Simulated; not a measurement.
# C₄H₁₄BN: single points with varied inputs, part 2 of 2

Gaussian basis; the settings change from run to run. Earlier steps stand in the parts before.

## (7) wB97/ANO-RCC-VTZP

This run has high accuracy.

in.yaml

```yaml
crystal:
  periodic: [false, false, false]
  atoms:
    - {symbol: C, position_ang: [-0.872973, -1.779057, -0.642108]}
    - {symbol: B, position_ang: [0.217584, -0.591508, -0.716580]}
    - {symbol: C, position_ang: [1.592004, -0.903782, 0.064269]}
    - {symbol: N, position_ang: [-0.499051, 0.766035, -0.068752]}
    - {symbol: C, position_ang: [-0.852651, 0.638196, 1.350282]}
    - {symbol: C, position_ang: [0.278274, 1.985682, -0.313767]}
    - {symbol: H, position_ang: [-0.524642, -2.622833, -1.246006]}
    - {symbol: H, position_ang: [-1.036517, -2.178753, 0.367193]}
    - {symbol: H, position_ang: [-1.857813, -1.509413, -1.049112]}
    - {symbol: H, position_ang: [0.407404, -0.228306, -1.871365]}
    - {symbol: H, position_ang: [2.082677, -1.748601, -0.430110]}
    - {symbol: H, position_ang: [1.450915, -1.211209, 1.108671]}
    - {symbol: H, position_ang: [2.326959, -0.090247, 0.058021]}
    - {symbol: H, position_ang: [-1.363299, 0.836016, -0.599340]}
    - {symbol: H, position_ang: [0.063508, 0.524879, 1.927795]}
    - {symbol: H, position_ang: [-1.466784, -0.249242, 1.487837]}
    - {symbol: H, position_ang: [-1.393108, 1.521454, 1.699623]}
    - {symbol: H, position_ang: [1.219663, 1.913893, 0.228650]}
    - {symbol: H, position_ang: [-0.265582, 2.872034, 0.023115]}
    - {symbol: H, position_ang: [0.493413, 2.054762, -1.378336]}
basis:
  gaussian: {orbitals: ANO-RCC-VTZP}
hamiltonian: {xc: {name: wB97}}
accuracy: high
```

The run is started by

```console
> dft run in.yaml --threads 4 --pin off --events-out ev --progress --plain --max-ram 11315MiB
```

The program printed:

```text
Functional definition: wB97
  name "wB97"
  cite "Chai & Head-Gordon, J. Chem. Phys. 128, 084106 (2008) doi:10.1063/1.2834918"
  cite "Becke, J. Chem. Phys. 107, 8554 (1997) doi:10.1063/1.475007"
  parameter omega = 0.4/bohr
  parameter cx1 = 1.13116
  parameter cx2 = -2.74915
  parameter cx3 = 12.0900
  parameter cx4 = -5.71642
  parameter css1 = -2.55352
  parameter css2 = 11.8926
  parameter css3 = -26.9452
  parameter css4 = 17.0927
  parameter cos1 = 3.99051
  parameter cos2 = -17.0066
  parameter cos3 = 1.07292
  parameter cos4 = 8.88211
  # The coefficients of nought are those of the uniform gas.
  exchange = spin_sum(e_x_unif_sr(omega)*poly(b97_u_x, 1, cx1, cx2, cx3, cx4)) + exact_x_lr(omega)
  correlation = spin_sum(e_c_pw_same_spin*poly(b97_u_same, 1, css1, css2, css3, css4))
      + integral(e_c_pw_opposite_spin*poly(b97_u_opposite, 1, cos1, cos2, cos3, cos4))
7308 factors; integrals over basis functions are off by at most 3.1e-9 eV
1307 factors; integrals over basis functions are off by at most 1.9e-9 eV
mean field evaluation 1: about -6541.1202 eV, gradient 5.2e1 eV
mean field evaluation 2: about -6544.8233 eV, gradient 3.5e1 eV
mean field evaluation 4: about -6547.6584 eV, gradient 2.2e0 eV
mean field evaluation 8: about -6547.6663 eV, gradient 8.9e-2 eV
mean field evaluation 16: about -6547.6664 eV, gradient 3.6e-5 eV
mean field -6547.66636378 eV, -240.6223007013 hartree, gradient 2.4e-8 eV, S^2 0.000000; 0 other end points of the search recorded, 0 dependent functions left out
reference -6547.66636174 eV, -240.6223006263 hartree; 25, 25 occupied and 351, 351 virtual orbitals, 7308 factors
Total energy: -6547.66636174 eV, -240.6223006263 hartree
Relativity: scalar
```

Wall time 4.3 min (4 threads of Oxide Virtual Turin-like, shared host); peak memory 8 GiB.

## (8) RPA/pcseg-2

Options: charge +1, multiplicity 2, atoms shaken by 0.15 Å.

in.yaml

```yaml
crystal:
  periodic: [false, false, false]
  atoms:
    - {symbol: C, position_ang: [-0.996036, -1.526016, -0.903073]}
    - {symbol: B, position_ang: [0.244384, -0.608872, -0.924357]}
    - {symbol: C, position_ang: [1.526178, -0.651471, -0.043745]}
    - {symbol: N, position_ang: [-0.681962, 0.876966, -0.068407]}
    - {symbol: C, position_ang: [-0.970572, 0.858365, 1.083147]}
    - {symbol: C, position_ang: [0.242926, 2.003618, -0.314788]}
    - {symbol: H, position_ang: [-0.567332, -2.755111, -1.094151]}
    - {symbol: H, position_ang: [-0.981449, -2.074800, 0.084507]}
    - {symbol: H, position_ang: [-1.792371, -1.424259, -1.078082]}
    - {symbol: H, position_ang: [0.160738, -0.305119, -1.807431]}
    - {symbol: H, position_ang: [2.172618, -1.751695, -0.277228]}
    - {symbol: H, position_ang: [1.430752, -1.253951, 1.034967]}
    - {symbol: H, position_ang: [2.502630, 0.060674, -0.071100]}
    - {symbol: H, position_ang: [-1.231218, 0.572486, -0.559156]}
    - {symbol: H, position_ang: [0.307211, 0.262264, 2.133058]}
    - {symbol: H, position_ang: [-1.492181, -0.071351, 1.309530]}
    - {symbol: H, position_ang: [-1.630056, 1.472203, 1.767902]}
    - {symbol: H, position_ang: [0.924821, 2.292031, 0.325725]}
    - {symbol: H, position_ang: [-0.279319, 2.751698, -0.113226]}
    - {symbol: H, position_ang: [0.501455, 2.354066, -1.474740]}
basis:
  gaussian: {orbitals: pcseg-2}
total_charge: 1
magnetization: {spin_polarized: true, initial_magnetization: 1}
hamiltonian: {xc: {name: HF}}
correlation: {method: rpa}
```

Same command.

The program printed:

```text
Functional definition: HF
  name "HF"
  cite "Fock, Z. Phys. 61, 126 (1930) doi:10.1007/BF01340294"
  parent pbe
  exchange = exact_x
  correlation = 0
2122 factors; integrals over basis functions are off by at most 1.2e-3 eV
mean field evaluation 1: about -6461.7362 eV, gradient 4.8e1 eV
mean field evaluation 2: about -6461.7554 eV, gradient 4.8e1 eV
mean field evaluation 4: about -6474.0698 eV, gradient 5.6e0 eV
mean field evaluation 8: about -6474.6768 eV, gradient 5.0e-1 eV
mean field evaluation 16: about -6474.7208 eV, gradient 3.1e-2 eV
mean field evaluation 32: about -6474.6770 eV, gradient 2.1e0 eV
mean field evaluation 64: about -6461.7353 eV, gradient 4.8e1 eV
mean field -6474.72078839 eV, -237.9416002500 hartree, gradient 2.3e-6 eV, S^2 0.913033; 6 other end points of the search recorded, 0 dependent functions left out
6 core orbitals not correlated: weight in the atoms' cores, before any rotation towards them, 1.000 or more for the frozen orbitals, at most 0.000 for the correlated occupied ones
reference -6474.72078839 eV, -237.9416002500 hartree; 19, 18 occupied and 351, 352 virtual orbitals, 2122 factors
Total energy: -6509.97138315 eV, -239.2370357137 hartree
```

Wall time 65 s (4 threads of Oxide Virtual Turin-like, shared host); peak memory 1.6 GiB.

⟨S²⟩ 0.913. The spin excess of 0.16 shows a contaminated determinant.

## (9) wPBEh/ANO-RCC-VTZP

Set apart from the defaults: a grid of angular degree 23, a point charge of 0.50 e beside it.

in.yaml

```yaml
crystal:
  periodic: [false, false, false]
  atoms:
    - {symbol: C, position_ang: [-0.872973, -1.779057, -0.642108]}
    - {symbol: B, position_ang: [0.217584, -0.591508, -0.716580]}
    - {symbol: C, position_ang: [1.592004, -0.903782, 0.064269]}
    - {symbol: N, position_ang: [-0.499051, 0.766035, -0.068752]}
    - {symbol: C, position_ang: [-0.852651, 0.638196, 1.350282]}
    - {symbol: C, position_ang: [0.278274, 1.985682, -0.313767]}
    - {symbol: H, position_ang: [-0.524642, -2.622833, -1.246006]}
    - {symbol: H, position_ang: [-1.036517, -2.178753, 0.367193]}
    - {symbol: H, position_ang: [-1.857813, -1.509413, -1.049112]}
    - {symbol: H, position_ang: [0.407404, -0.228306, -1.871365]}
    - {symbol: H, position_ang: [2.082677, -1.748601, -0.430110]}
    - {symbol: H, position_ang: [1.450915, -1.211209, 1.108671]}
    - {symbol: H, position_ang: [2.326959, -0.090247, 0.058021]}
    - {symbol: H, position_ang: [-1.363299, 0.836016, -0.599340]}
    - {symbol: H, position_ang: [0.063508, 0.524879, 1.927795]}
    - {symbol: H, position_ang: [-1.466784, -0.249242, 1.487837]}
    - {symbol: H, position_ang: [-1.393108, 1.521454, 1.699623]}
    - {symbol: H, position_ang: [1.219663, 1.913893, 0.228650]}
    - {symbol: H, position_ang: [-0.265582, 2.872034, 0.023115]}
    - {symbol: H, position_ang: [0.493413, 2.054762, -1.378336]}
basis:
  gaussian: {orbitals: ANO-RCC-VTZP, final_grid: {core_spheres: 8, valence_spheres: 7, degree: 23}, point_charges: [{charge: 0.50, position_ang: [7.302, -0.668, 0.610]}]}
hamiltonian: {xc: {name: wPBEh}}
output: {forces: true}
```

Same command.

The program printed:

```text
Functional definition: wPBEh
  name "wPBEh"
  cite "Heyd, Scuseria & Ernzerhof, J. Chem. Phys. 118, 8207 (2003) doi:10.1063/1.1564060"
  cite "Krukau, Vydrov, Izmaylov & Scuseria, J. Chem. Phys. 125, 224106 (2006) doi:10.1063/1.2404663"
  cite "Heyd & Scuseria, J. Chem. Phys. 120, 7274 (2004) doi:10.1063/1.1668634"
  cite "Ernzerhof & Perdew, J. Chem. Phys. 109, 3313 (1998) doi:10.1063/1.476928"
  cite "Perdew, Burke & Ernzerhof, Phys. Rev. Lett. 77, 3865 (1996) doi:10.1103/PhysRevLett.77.3865"
  parent pbe
  parameter a = 0.25
  parameter omega = 0.11/bohr
  exchange = wpbe_x - a*pbe_x_sr(omega) + a*exact_x_sr(omega)
  correlation = pbe_c
2235 factors; their error is unknown
185 factors; integrals over basis functions are off by at most 8.2e-7 eV
mean field evaluation 1: about -6524.4182 eV, gradient 8.5e1 eV
mean field evaluation 2: about -6502.0617 eV, gradient 1.2e2 eV
mean field evaluation 4: about -6541.1733 eV, gradient 7.3e0 eV
mean field evaluation 8: about -6541.2940 eV, gradient 2.1e-1 eV
mean field evaluation 16: about -6541.2589 eV, gradient 4.9e-4 eV
mean field -6541.25893690 eV, -240.3868321064 hartree, gradient 1.5e-5 eV, S^2 0.000000; 0 other end points of the search recorded, 0 dependent functions left out
the calculation of the forces begins
reference -6541.25901321 eV, -240.3868349107 hartree; 25, 25 occupied and 351, 351 virtual orbitals, 2235 factors
Total energy: -6541.25901321 eV, -240.3868349107 hartree
Relativity: scalar
Atom 0 at    -0.872973    -1.779057    -0.642108 Å, force     0.003059    -0.037568     0.002315 eV/Å
Atom 1 at     0.217584    -0.591508    -0.716580 Å, force    -0.085380     0.011262    -0.073598 eV/Å
Atom 2 at     1.592004    -0.903782     0.064269 Å, force     0.104454    -0.064121     0.045617 eV/Å
Atom 3 at    -0.499051     0.766035    -0.068752 Å, force    -0.011604    -0.011860    -0.064416 eV/Å
Atom 4 at    -0.852651     0.638196     1.350282 Å, force    -0.051196     0.008556     0.095927 eV/Å
Atom 5 at     0.278274     1.985682    -0.313767 Å, force    -0.002216     0.071940    -0.028740 eV/Å
Atom 6 at    -0.524642    -2.622833    -1.246006 Å, force    -0.020603     0.020998     0.020468 eV/Å
Atom 7 at    -1.036517    -2.178753     0.367193 Å, force     0.000166     0.014438    -0.035255 eV/Å
Atom 8 at    -1.857813    -1.509413    -1.049112 Å, force     0.059440    -0.010525     0.014657 eV/Å
Atom 9 at     0.407404    -0.228306    -1.871365 Å, force     0.018489    -0.016721     0.041273 eV/Å
Atom 10 at     2.082677    -1.748601    -0.430110 Å, force    -0.032517     0.000620    -0.002190 eV/Å
Atom 11 at     1.450915    -1.211209     1.108671 Å, force     0.008752     0.009190    -0.028846 eV/Å
Atom 12 at     2.326959    -0.090247     0.058021 Å, force    -0.002723     0.025757     0.009270 eV/Å
Atom 13 at    -1.363299     0.836016    -0.599340 Å, force     0.047657     0.001055     0.040125 eV/Å
Atom 14 at     0.063508     0.524879     1.927795 Å, force    -0.038820     0.007983    -0.011686 eV/Å
Atom 15 at    -1.466784    -0.249242     1.487837 Å, force     0.026340     0.037015    -0.014302 eV/Å
Atom 16 at    -1.393108     1.521454     1.699623 Å, force     0.022094    -0.044970    -0.013224 eV/Å
Atom 17 at     1.219663     1.913893     0.228650 Å, force    -0.036751     0.014230    -0.008697 eV/Å
Atom 18 at    -0.265582     2.872034     0.023115 Å, force     0.033235    -0.036462    -0.018186 eV/Å
Atom 19 at     0.493413     2.054762    -1.378336 Å, force    -0.016342     0.011100     0.037853 eV/Å
Dipole moment:    -0.507371     0.814111     0.374318 e Å
```

It took 25 s on 4 threads of Oxide Virtual Turin-like, shared host; peak memory 1.7 GiB.

Largest force 0.131 eV/Å, dipole 4.95 D.

## (10) All runs side by side

```csv
level,charge,multiplicity,geometry,functions,energy (eV),time
BLYP/aug-cc-pVDZ,-1,2,relaxed,264,-6542.853,20 s
r2SCAN0/cc-pVTZ,0,1,shaken,376,-6540.602,8.6 s
CAM-B3LYP/6-31G*,0,1,relaxed,118,-6539.657,2.3 s
revPBE0/6-31G,0,1,relaxed,82,-6540.030,2.6 s
wB97X/def2-TZVPD,0,1,shaken,348,-6543.607,14 s
wB97/ANO-RCC-VTZP,0,1,relaxed,376,-6547.666,4.3 min
RPA/pcseg-2,1,2,shaken,376,-6509.971,65 s
wPBEh/ANO-RCC-VTZP,0,1,"relaxed, point charge",376,-6541.259,25 s
```

## (11) Summary of results

The summary covers parts 1 to 2.

| quantity | value |
| --- | --- |
| runs | 8 |
| quickest | CAM-B3LYP/6-31G*, 2.3 s |
| slowest | wB97/ANO-RCC-VTZP, 4.3 min |
| spread of total energies, same state and geometry | 8.0 eV |

What this shows: Run time spans a factor of 110, from CAM-B3LYP/6-31G* to wB97/ANO-RCC-VTZP. The jobs differ in tasks and options as well as level. Total energies at one charge and spin differ by 8 eV between levels, so only differences within one level mean anything. At the PBE0-D4/def2-TZVP geometry and in the same state, the sound runs without point charges leave forces up to 0.62 eV/Å (revPBE0/6-31G), against 4.1 eV/Å where the atoms were moved.
